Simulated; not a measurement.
**Cl₂FHO₂W: trial inputs and their diagnosis**

4 inputs were typed for Cl₂FHO₂W. Each is run as it stands; the log then has to tell whether the result can be used.

Program: an electronic-structure code, Gaussian basis. Level of theory: the settings change from run to run. These are calculated values, not measurements.

## (1) The relaxed structure

The structure was relaxed beforehand with PBE0-D4 in a triple-zeta def2 set. W takes a core potential in def2 sets; no spin-orbit term is included.

SMILES `[O]=[W]([OH])([F])([Cl])[Cl]`, 7 atoms, charge 0, spin multiplicity 1.

Atoms are counted from 1 here; the program's logs count them from 0.

Bond lengths: O1–W2 1.674 Å, W2–O3 1.875 Å, W2–F4 1.854 Å, W2–Cl5 2.288 Å, W2–Cl6 2.310 Å, O3–H7 0.960 Å. Angles: O1–W2–O3 109.0°, O1–W2–F4 104.1°, O1–W2–Cl5 107.1°, O1–W2–Cl6 99.9°, O3–W2–F4 84.6°, O3–W2–Cl5 143.9°, O3–W2–Cl6 86.2°, F4–W2–Cl5 86.8°, F4–W2–Cl6 156.0°, Cl5–W2–Cl6 87.8°, W2–O3–H7 125.7°.

## (2) Attempt 1

Contents of in.yaml:

```yaml
crystal:
  periodic: [false, false, false]
  atoms:
    - {symbol: O, position_ang: [-1.498421, -0.456247, 0.773308]}
    - {symbol: W, position_ang: [-0.292745, -0.090931, 0.041855]}
    - {symbol: O, position_ang: [1.129829, -1.127733, 0.285127]}
    - {symbol: F, position_ang: [-0.174117, -1.163985, -1.716523]}
    - {symbol: Cl, position_ang: [-1.436992, 1.505406, -1.665925]}
    - {symbol: Cl, position_ang: [0.348140, 1.771602, 1.260379]}
    - {symbol: H, position_ang: [1.868386, -0.591320, 1.203364]}
basis:
  gaussian: {orbitals: ANO-RCC-VTZP, fitting: {mean_field: cc-pVTZ-jkfit}, nuclear_model: gaussian}
hamiltonian: {xc: {name: PBE-QIDH}}
output: {forces: true}
```

Launch:

```bash
$ dft run in.yaml --threads 4 --pin off --events-out ev --progress --plain --max-ram 10444MiB
```

What it wrote:

```text
Functional definition: PBE-QIDH
  name "PBE-QIDH"
  cite "Brémond, Sancho-García, Pérez-Jiménez & Adamo, J. Chem. Phys. 141, 031101 (2014) doi:10.1063/1.4890314"
  cite "Perdew, Burke & Ernzerhof, Phys. Rev. Lett. 77, 3865 (1996) doi:10.1103/PhysRevLett.77.3865"
  parameter a = 3^(-1/3)
  parameter c = 1/3
  exchange = (1 - a)*pbe_x + a*exact_x
  correlation = (1 - c)*pbe_c + c*(mp2_os + mp2_ss)
Error: <dir> the basis set cc-pVTZ-JKFIT has no functions for W
```

Run time: 0.15 s. Hardware: 4 threads of Intel Xeon 6975P-C, shared host.

**Diagnosis.** Refused before any calculation. The fitting set named has no entry for an element of this molecule. Cure: leave the fitting key out, or name a set that covers all elements and suits the basis. Its coordinates are also moved off the relaxed structure.

## (3) Attempt 2

Contents of in.yaml:

```yaml
crystal:
  periodic: [false, false, false]
  atoms:
    - {symbol: O, position_ang: [-1.556401, -0.639116, 0.769316]}
    - {symbol: W, position_ang: [-0.321141, -0.021708, -0.177538]}
    - {symbol: O, position_ang: [1.303202, -0.782500, 0.368664]}
    - {symbol: F, position_ang: [-0.200022, -1.212927, -1.593376]}
    - {symbol: Cl, position_ang: [-1.272380, 1.441195, -1.657011]}
    - {symbol: Cl, position_ang: [0.283123, 1.805199, 1.100713]}
    - {symbol: D, position_ang: [1.763620, -0.590153, 1.189233]}
basis:
  gaussian: {orbitals: ANO-RCC-VTZP}
hamiltonian: {xc: {name: B97}}
```

Same command.

What it wrote:

```text
Error: YAML parse error: error: line 10 column 16: `D` is not an element symbol (H … Og, case-exact)
  --> <input>:10:16
   |
 8 |     - {symbol: Cl, position_ang: [-1.272380, 1.441195, -1.657011]}
 9 |     - {symbol: Cl, position_ang: [0.283123, 1.805199, 1.100713]}
10 |     - {symbol: D, position_ang: [1.763620, -0.590153, 1.189233]}
   |                ^ `D` is not an element symbol (H … Og, case-exact)
11 | basis:
12 |   gaussian: {orbitals: ANO-RCC-VTZP}
   |
```

Wall time 0.05 s (4 threads of Intel Xeon 6975P-C, shared host).

What is wrong: Refused before any calculation. An element symbol is wrong. Cure: correct the symbol.

## (4) Attempt 3

Contents of in.yaml:

```yaml
crystal:
  periodic: [false, false, false]
  atoms:
    - {symbol: O, position_ang: [-1.556401, -0.639116, 0.769316]}
    - {symbol: W, position_ang: [-0.321141, -0.021708, -0.177538]}
    - {symbol: O, position_ang: [1.303202, -0.782500, 0.368664]}
    - {symbol: F, position_ang: [-0.200022, -1.212927, -1.593376]}
    - {symbol: Cl, position_ang: [-1.272380, 1.441195, -1.657011]}
    - {symbol: Cl, position_ang: [0.283123, 1.805199, 1.100713]}
    - {symbol: H, position_ang: [1.763620, -0.590153, 1.189233]}
basis:
  gaussian: {orbitals: x2c-TZVPPall}
magnetization: {spin_polarized: true, initial_magnetization: 1}
hamiltonian: {xc: {name: BLYP}}
output: {forces: true}
```

The command is unchanged.

What it wrote:

```text
Error: a molecule whose nuclei and cores have a total charge of 134 cannot have a net charge of 0 together with 1 unpaired electrons
```

Run time: 0.05 s. Hardware: 4 threads of Intel Xeon 6975P-C, shared host.

What is wrong: Refused before any calculation. The number of unpaired electrons doesn't fit the electron count. Fix: make charge and initial_magnetization agree: an even electron count takes an even number of unpaired electrons.

## (5) Attempt 4

Contents of in.yaml:

```yaml
crystal:
  periodic: [false, false, false]
  atoms:
    - {symbol: O, position_ang: [-1.556401, -0.639116, 0.769316]}
    - {symbol: W, position_ang: [-0.321141, -0.021708, -0.177538]}
    - {symbol: O, position_ang: [1.303202, -0.782500, 0.368664]}
    - {symbol: F, position_ang: [-0.200022, -1.212927, -1.593376]}
    - {symbol: Cl, position_ang: [-1.272380, 1.441195, -1.657011]}
    - {symbol: Cl, position_ang: [0.283123, 1.805199, 1.100713]}
    - {symbol: H, position_ang: [1.763620, -0.590153, 1.189233]}
basis:
  gaussian: {orbitals: cc-pVTZ-rifit}
total_charge: 1
magnetization: {spin_polarized: true, initial_magnetization: 1}
hamiltonian: {xc: {name: CAM-B3LYP}}
accuracy: high
output: {forces: true}
```

Same command.

What it wrote:

```text
Functional definition: CAM-B3LYP
  name "CAM-B3LYP"
  cite "Yanai, Tew & Handy, Chem. Phys. Lett. 393, 51 (2004) doi:10.1016/j.cplett.2004.06.011"
  cite "Iikura, Tsuneda, Yanai & Hirao, J. Chem. Phys. 115, 3540 (2001) doi:10.1063/1.1383587"
  cite "Becke, Phys. Rev. A 38, 3098 (1988) doi:10.1103/PhysRevA.38.3098"
  cite "Lee, Yang & Parr, Phys. Rev. B 37, 785 (1988) doi:10.1103/PhysRevB.37.785"
  cite "Vosko, Wilk & Nusair, Can. J. Phys. 58, 1200 (1980) doi:10.1139/p80-159"
  parameter alpha = 0.19
  parameter beta = 0.46
  parameter omega = 0.33/bohr
  parameter ac = 0.81
  # Exact exchange under (alpha + beta erf(omega r))/r, Becke's under what is left of 1/r.
  exchange = (1 - alpha - beta)*b88_x + beta*b88_x_sr(omega) + alpha*exact_x + beta*exact_x_lr(omega)
  correlation = (1 - ac)*vwn5_c + ac*lyp_c
Error: <dir> the basis set cc-pVTZ-RIFIT has no functions for W
```

Run time: 0.05 s. Hardware: 4 threads of Intel Xeon 6975P-C, shared host.

What is wrong: The program refused the input. The basis set is misnamed or doesn't suit the job. It also asks for charge 1 and multiplicity 2, another species or state than the molecule above. Cure: name an orbital basis set that the library holds for every element here, and set charge and spin to those of the species named.

## (6) How the tries ended

| attempt | level | ended | cause | time |
| --- | --- | --- | --- | --- |
| 1 | PBE-QIDH/ANO-RCC-VTZP | refused | the fitting set named has no entry for an element of this molecule | 0.15 s |
| 2 | B97/ANO-RCC-VTZP | refused | an element symbol is wrong | 0.05 s |
| 3 | BLYP/x2c-TZVPPall | refused | the number of unpaired electrons doesn't fit the electron count | 0.05 s |
| 4 | CAM-B3LYP/cc-pVTZ-rifit | refused | the basis set is misnamed or doesn't suit the job | 0.05 s |

**Reading.** 4 refused. A refusal costs next to no computing time.
